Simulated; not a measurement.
# FeCo3: convergence and cost, part 4 of 4

Aim, for FeCo3: sweep the ratio of density to wavefunction cutoff, then make a cell with atoms moved and axes strained at random.

DFT PBEsol, scalar-relativistic, plane waves, PAW. Earlier steps stand in the parts before.

**7. A displaced cell, for forces**

input.yaml

```yaml
crystal:
  lattice:
    - [2.4660190726, 0.0217118594, -0.0073428951]
    - [0.0217118594, 2.4601911922, 0.0051766085]
    - [-0.0210324526, 0.0148274995, 6.9769620632]
  atoms:
    - { symbol: Fe, position: [0.0159906535, 0.0212507654, 0.0189906952], spin: 2.67 }
    - { symbol: Co, position: [0.4780615087, 0.4499106557, 0.7467203843], spin: 1.82 }
    - { symbol: Co, position: [0.001894125, 0.0205447825, 0.4985021227], spin: 1.9 }
    - { symbol: Co, position: [0.5526194222, 0.52519376, 0.2588874245], spin: 1.82 }
basis:
  ecutwfc: 420
kpoints:
  mp_grid: { grid: [12, 12, 4] }
hamiltonian:
  xc: pbesol
scf:
  occupations: { method: gaussian, width: 0.1 }
output:
  forces: true
  stress: true
  eigenvalues: true
  populations: true
magnetization:
  spin_polarized: true
```

Run with:

```sh
dft run input.yaml --threads 1 --pin off --max-ram 2560MiB --backend cpu --events-out ev --progress --plain --runs-dir out
```

The program printed:

```text
Warning: RAYON_NUM_THREADS=1 ignored (pool sized by the plan → 1); use --threads N
Engine: dft, x86_64-unknown-linux-gnu
Pseudopotentials: kind: paw
Pseudopotential: Fe, paw, valence charge 16, recommended cutoff 420 eV (normal), Fe.paw
Pseudopotential: Co, paw, valence charge 17, recommended cutoff 420 eV (normal), Co.paw
Functional definition: PBEsol
  exchange = pbesol_x
  correlation = pbesol_c
Crystal: 4 atoms, lattice volume = 42.325 Å³
Basis set: ecut = 420 eV, 801 PW (Γ), exchange–correlation on 36×36×96 points (8 copies of the dense FFT grid, shifted against one another)
Bands: 46, of which v1, the nominal top of the filled ones, is band 34 counted from 1 (33 counted from 0)
Symmetry: 1 space group operations
Space group: P1 (ITA 1), of the structure as read, at distance tolerance 3.5e-5 Å
Magnetic group: BNS 1.1 (UNI 1), of the structure as read, at distance tolerance 3.5e-5 Å
k-points: 292 of 576 (time reversal used)
Non-local potential: Fe, projectors of the file, l = 0: 3, l = 1: 2, l = 2: 3, l = 3: 1
Non-local potential: Co, projectors of the file, l = 0: 3, l = 1: 2, l = 2: 3, l = 3: 1
PAW form: soft (Blöchl's): semilocal exchange-correlation on the pseudo side does not see the compensation charge
PAW frozen core: Fe, regenerated for the run's functional, and the local potential with it (the file was generated under x = pbe(κ = 0.804, μ = 0.2195149727645171), c = pbe(β = 0.06672455060314922))
PAW frozen core: Co, regenerated for the run's functional, and the local potential with it (the file was generated under x = pbe(κ = 0.804, μ = 0.2195149727645171), c = pbe(β = 0.06672455060314922))
PAW one-centre angular grid: Fe, 590 points (default); XC on 64 Gauss nodes
PAW one-centre angular grid: Co, 590 points (default); XC on 64 Gauss nodes
Initial density: superposition of atomic densities (chi_scale 0.1, normalization cell)
Starting moments: Σ|m| = 8.21 μB on 4 of 4 sites
Initial wavefunctions: pseudopotential atomic-orbital guess
Functional: x = pbesol(κ = 0.804, μ = 0.12345679012345678), c = pbesol(β = 0.046)
SCF iter   1: F=—  HF=-19727.209840 eV  |F-HF|=—  |Δ(HF+E_count)|=         —  Δρ=1.15e-1 (↑1.15e-1 ↓7.88e-2)  dr2=7.10e0  dr2_m=1.01e0  M=6.298 μB ∫|m|=6.459 μB  β_m=0.30  ethr=3.10e-3  ⟨swp⟩=5.7  Hψ=88000  notcnv=0  defer=443
Mixer restart at iter 1: flushing history
preconditioner: auto → Kerker (q_TF=auto, 2.945 Å⁻¹)  [metal: Δε(μ)=0.000 eV  Ē_g=9.126 eV  σ=0.100 eV  W_gap=0.00  n_scr=18 (ndim 8)  ℏωp=33.8 eV  f_vac=0.000  D(μ)=6.79/eV (n_scr^D=102)]
spin=Collinear: Kerker preconditioning applied to the charge; magnetization (m = ρ↑ − ρ↓) channel mixes plain (no charge-response kernel on spin).
SCF iter   2: F=—  HF=-19724.667257 eV  |F-HF|=—  |Δ(HF+E_count)|=    2.54e0  Δρ=4.91e-2 (↑1.79e-2 ↓4.91e-2)  dr2=6.52e-1  dr2_m=3.72e-1  M=7.400 μB ∫|m|=7.623 μB  β_m=0.32  ethr=3.10e-3  ⟨swp⟩=2.6  Hψ=46262  notcnv=0  defer=2645
SCF iter   3: F=—  HF=-19725.611088 eV  |F-HF|=—  |Δ(HF+E_count)|=   9.44e-1  Δρ=2.46e-2 (↑2.46e-2 ↓2.42e-2)  dr2=1.87e-1  dr2_m=1.99e-1  M=7.412 μB ∫|m|=7.695 μB  β_m=0.56  ethr=9.73e-4  ⟨swp⟩=2.0  Hψ=32222  notcnv=0  defer=2642
SCF iter   4: F=—  HF=-19727.006193 eV  |F-HF|=—  |Δ(HF+E_count)|=    1.40e0  Δρ=2.14e-2 (↑2.14e-2 ↓1.01e-2)  dr2=2.22e-1  dr2_m=5.78e-2  M=7.264 μB ∫|m|=7.627 μB  β_m=0.78  ethr=2.79e-4  ⟨swp⟩=2.2  Hψ=41547  notcnv=0  defer=2642
SCF iter   5: F=—  HF=-19727.480245 eV  |F-HF|=—  |Δ(HF+E_count)|=   4.74e-1  Δρ=1.75e-2 (↑1.75e-2 ↓1.54e-2)  dr2=1.97e-1  dr2_m=2.69e-2  M=7.140 μB ∫|m|=7.556 μB  β_m=0.60  ethr=2.79e-4  ⟨swp⟩=2.0  Hψ=51307  notcnv=0  defer=2651
SCF iter   6: F=—  HF=-19727.492142 eV  |F-HF|=—  |Δ(HF+E_count)|=   1.19e-2  Δρ=1.00e-2 (↑1.00e-2 ↓4.38e-3)  dr2=2.77e-2  dr2_m=1.66e-2  M=7.116 μB ∫|m|=7.540 μB  β_m=0.80  ethr=2.79e-4  ⟨swp⟩=2.1  Hψ=42133  notcnv=0  defer=2655
SCF iter   7: F=—  HF=-19727.501458 eV  |F-HF|=—  |Δ(HF+E_count)|=   9.32e-3  Δρ=2.81e-3 (↑2.73e-3 ↓2.81e-3)  dr2=2.55e-3  dr2_m=2.27e-3  M=7.097 μB ∫|m|=7.533 μB  β_m=0.85  ethr=4.13e-5  ⟨swp⟩=2.1  Hψ=39811  notcnv=0  defer=2654
SCF iter   8: F=—  HF=-19727.502131 eV  |F-HF|=—  |Δ(HF+E_count)|=   6.73e-4  Δρ=1.69e-3 (↑1.69e-3 ↓7.05e-4)  dr2=1.91e-3  dr2_m=1.12e-4  M=7.104 μB ∫|m|=7.545 μB  β_m=0.88  ethr=3.80e-6  ⟨swp⟩=2.1  Hψ=38765  notcnv=0  defer=2650
SCF iter   9: F=—  HF=-19727.502182 eV  |F-HF|=—  |Δ(HF+E_count)|=   5.07e-5  Δρ=1.27e-3 (↑1.23e-3 ↓1.27e-3)  dr2=1.78e-3  dr2_m=2.01e-5  M=7.092 μB ∫|m|=7.534 μB  β_m=0.69  ethr=2.85e-6  ⟨swp⟩=2.0  Hψ=38807  notcnv=0  defer=2651
SCF iter  10: F=—  HF=-19727.502113 eV  |F-HF|=—  |Δ(HF+E_count)|=   6.85e-5  Δρ=5.45e-4 (↑2.09e-4 ↓5.45e-4)  dr2=1.33e-4  dr2_m=2.14e-5  M=7.091 μB ∫|m|=7.534 μB  β_m=0.85  ethr=2.66e-6  ⟨swp⟩=2.0  Hψ=35783  notcnv=0  defer=2651
SCF iter  11: F=—  HF=-19727.502132 eV  |F-HF|=—  |Δ(HF+E_count)|=   1.87e-5  Δρ=2.56e-4 (↑1.44e-4 ↓2.56e-4)  dr2=5.93e-5  dr2_m=2.28e-6  M=7.092 μB ∫|m|=7.535 μB  β_m=0.90  ethr=1.98e-7  ⟨swp⟩=1.5  Hψ=32879  notcnv=0  defer=2651
SCF iter  12: F=—  HF=-19727.502140 eV  |F-HF|=—  |Δ(HF+E_count)|=   8.03e-6  Δρ=1.05e-4 (↑9.70e-5 ↓1.05e-4)  dr2=9.56e-6  dr2_m=2.08e-7  M=7.093 μB ∫|m|=7.536 μB  β_m=0.70  ethr=8.84e-8  ⟨swp⟩=1.9  Hψ=40394  notcnv=0  defer=2651
SCF iter  13: F=—  HF=-19727.502139 eV  |F-HF|=—  |Δ(HF+E_count)|=   1.21e-6  Δρ=3.63e-5 (↑2.68e-5 ↓3.63e-5)  dr2=1.05e-6  dr2_m=6.72e-8  M=7.093 μB ∫|m|=7.536 μB  β_m=0.72  ethr=1.43e-8  ⟨swp⟩=2.0  Hψ=36514  notcnv=0  defer=2651
SCF iter  14: F=—  HF=-19727.502139 eV  |F-HF|=—  |Δ(HF+E_count)|=   4.11e-7  Δρ=3.19e-5 (↑1.30e-5 ↓3.19e-5)  dr2=5.85e-7  dr2_m=6.41e-8  M=7.093 μB ∫|m|=7.536 μB  β_m=0.86  ethr=1.56e-9  ⟨swp⟩=2.0  Hψ=36010  notcnv=0  defer=2651
SCF iter  15: F=—  HF=-19727.502139 eV  |F-HF|=—  |Δ(HF+E_count)|=   4.74e-8  Δρ=1.31e-5 (↑1.26e-5 ↓1.31e-5)  dr2=2.79e-7  dr2_m=2.64e-9  M=7.093 μB ∫|m|=7.536 μB  β_m=0.84  ethr=8.74e-10  ⟨swp⟩=2.0  Hψ=35136  notcnv=0  defer=2651
SCF iter  16: F=—  HF=-19727.502139 eV  |F-HF|=—  |Δ(HF+E_count)|=   1.86e-8  Δρ=6.36e-6 (↑6.36e-6 ↓4.92e-6)  dr2=2.44e-8  dr2_m=3.49e-9  M=7.093 μB ∫|m|=7.536 μB  β_m=0.84  ethr=4.16e-10  ⟨swp⟩=2.0  Hψ=35844  notcnv=0  defer=2651
SCF iter  17: F=—  HF=-19727.502139 eV  |F-HF|=—  |Δ(HF+E_count)|=   5.19e-9  Δρ=1.12e-5 (↑4.53e-6 ↓1.12e-5)  dr2=1.31e-7  dr2_m=6.40e-9  M=7.093 μB ∫|m|=7.536 μB  β_m=0.92  ethr=3.64e-11  ⟨swp⟩=2.0  Hψ=36938  notcnv=0  defer=2651
SCF iter  18: F=-19727.502139 eV  HF=-19727.502139 eV  |F-HF|=1.42e-8  |Δ(HF+E_count)|=   3.06e-9  Δρ=4.07e-6 (↑1.85e-6 ↓4.07e-6)  dr2=1.48e-8  dr2_m=5.79e-10  M=7.093 μB ∫|m|=7.536 μB  ethr=3.64e-11  ⟨swp⟩=7.1  Hψ=105811  notcnv=0
SCF 1 converged in 18 iterations: F = -19727.502139 eV  dr2 = 1.48e-8
SCF converged after 18 iterations
Magnetization: 7.0933 μB (37.0467 up, 29.9533 down)
Absolute magnetization: 7.5381 μB (∫|ρ↑−ρ↓|, with the PAW one-centre terms)
Spin contamination: 0.0966 ħ² per cell (⟨S²⟩ above its minimum at these occupations)
Per-site moments (μB) at R_I (Å): [(2.339370253340789, 0.9791895683845705), (1.6927786269219374, 0.969933695712376), (1.6976441957967348, 0.9652818955672545), (1.5361500763999805, 0.9652818955672545)]
Free energy (F): -19727.502139 eV
Harris-Foulkes:  -19727.502139 eV  (|F-HF|=1.42e-8)
Internal energy: -19727.478463 eV  (E = F + TS)
E sigma→0 (E₀):  -19727.490301 eV
Entropy (-TS):   -0.023676 eV (-5.919 meV/atom)
Fermi energy:    19.385342 eV
--- Per-component energies (eV) ---
  E_band       = -895.702972
  E_kinetic    = 1717.389513
  E_local      = -10478.457515  (includes V_loc(G=0)·N_el)
  E_nonlocal   = 1587.383952
  E_hartree    = 4402.590471
  E_xc         = -592.146130
  E_vxc        = -767.340464  (∫ρ·V_xc dr)
  E_paw        = -5783.469409  (= ΣΔE_a)
  E_vpaw       = -1759.856144  (= ΣTr[D̂ρ^β])
  E_aug_tail   = 0.001051  (compensation charges beyond the density's cutoff)
  E_ewald      = -10581.514854
  E_core_change = 0.744459  (= ΣΔE_core)
  E_smearing   = -0.023676  (= −TS)
  E_closure    = 0.000000  (closes the sum)
  Σ components = -19727.502139   (vs F -19727.502139, Δ=0.00e0)
--- Forces (eV/Å), atoms counted from 1 ---
  atom   1  Fe     0.08649459    -0.20042473    -1.16626702
  atom   2  Co     0.34069917     0.66682148     0.45746952
  atom   3  Co     0.25152380    -0.36239692     0.27445600
  atom   4  Co    -0.67871352    -0.10399389     0.43435137
  max |Σ_I F_I| component: 9.86e-6 eV/Å
--- Stress (GPa, compression-positive) ---
        1.302686      -0.617922       2.600649
       -0.617922       1.658707       1.102820
        2.600649       1.102821       4.613382
  P = ⅓ Tr σ = 2.5249 GPa (25.249 kbar)
--- Band table (eV; the first three rows and the last of 584) ---
  k-point 0 ↑: bands = ["-76.4968", "-76.3746", "-76.2565", "-68.5139", "-39.9763", "-39.8020", "-39.7963", "-39.7133", "-39.6878", "-39.6757", "-39.6095", "-39.5531", "-39.5462", "-34.7189", "-34.5292", "-34.5182", "10.1122", "12.9583", "13.0590", "13.9037", "14.5698", "15.4688", "15.6720", "16.6150", "16.7027", "16.7501", "17.0219", "17.3010", "17.6450", "17.7325", "17.7919", "17.8249", "17.9239", "18.0419", "18.2525", "18.3879", "18.8436", "19.1696", "19.2105", "21.9579", "29.2603", "34.4372", "34.6013", "38.5527", "38.6758", "38.9466"]
  k-point 1 ↑: bands = ["-76.4968", "-76.3746", "-76.2565", "-68.5139", "-39.9761", "-39.8020", "-39.7963", "-39.7139", "-39.6879", "-39.6758", "-39.6089", "-39.5531", "-39.5462", "-34.7189", "-34.5292", "-34.5182", "10.3178", "11.9306", "13.7591", "13.9784", "14.6247", "15.2140", "15.9387", "16.5649", "16.7589", "16.7925", "17.1999", "17.3449", "17.3792", "17.7066", "17.8658", "17.9707", "18.1094", "18.2314", "18.3019", "18.4506", "18.8325", "19.0762", "19.0989", "21.0135", "30.4972", "34.7551", "34.9019", "36.3966", "37.1148", "37.2317"]
  k-point 2 ↑: bands = ["-76.4968", "-76.3746", "-76.2565", "-68.5139", "-39.9760", "-39.8020", "-39.7962", "-39.7146", "-39.6879", "-39.6759", "-39.6084", "-39.5530", "-39.5463", "-34.7189", "-34.5292", "-34.5182", "10.7741", "11.1423", "13.8969", "14.1003", "14.7106", "15.0307", "16.1556", "16.4334", "16.8511", "16.9041", "17.1199", "17.1973", "17.4176", "17.7098", "17.8996", "18.1087", "18.3907", "18.5376", "18.5857", "18.7952", "18.8915", "18.9349", "18.9884", "19.5113", "32.6952", "33.7961", "35.4967", "35.5577", "35.8820", "36.1349"]
  k-point 291 ↓: bands = ["-74.3872", "-74.3423", "-74.2879", "-65.7055", "-38.0308", "-38.0219", "-37.8971", "-37.8909", "-37.8537", "-37.8157", "-37.8005", "-37.7863", "-37.7168", "-32.1487", "-32.1371", "-31.9277", "15.3703", "15.3977", "15.7837", "15.8998", "16.0384", "16.1233", "16.4618", "16.5112", "18.8511", "18.9605", "19.1024", "19.2874", "20.2192", "20.2689", "20.4426", "20.7766", "20.8304", "20.8366", "21.0890", "21.9498", "24.3360", "24.7160", "24.7708", "25.0467", "29.7317", "30.3492", "30.4040", "30.8489", "31.6507", "31.8293"]
--- Löwdin populations: 4 sites ---
  site symbol       q [e]    m [muB]
     0     Fe     15.7979     2.4091
     1     Co     16.7573     1.6842
     2     Co     16.7716     1.6871
     3     Co     16.7807     1.5333
  spilling = 0.013321 (of n_electrons = 67.000000)
```

It took 1.8 min on 1 thread of Intel Xeon 6975P-C (Granite Rapids), shared host; peak memory 1.2 GiB.

Site by site:

```csv
atom,moment in the atom's sphere (μB),Löwdin electrons
Fe1,2.34,15.80
Co2,1.69,16.76
Co3,1.70,16.77
Co4,1.54,16.78
```

The Löwdin counts miss 0.89 of the 67 electrons, which the atomic orbitals do not span, so they are no charges.

The change: all atoms moved at random (spread 0.1 Å), cell strained at random (1 %), on a 12×12×4 mesh.

Result: -4931.8726 eV/atom at zero smearing, pressure 2.52 GPa, largest force 1.187 eV/Å and no gap on the mesh. Site moments in spheres: Fe +2.34, Co +1.69, Co +1.70, Co +1.54 μB; cell moment 7.09 μB.

**8. Results**

This closing draws on all 4 parts.

```
                                                                   quantity                                                                          value
ratio of density to wavefunction cutoff: within 10 and 1 meV/atom of 9 from                                                                           2; 3
                                                             displaced cell  pressure 2.5 GPa, no gap on the mesh, moments Fe +2.34, Co +1.69, Co +1.70 μB
```

**Reading.** For the ratio of density to wavefunction cutoff, the energy stays within 1 meV/atom of the reference from 3 on. That is measured against the best run here, which may itself be short of the limit. In some runs cutoff or mesh lie under the advised values, so their numbers carry a basis error.
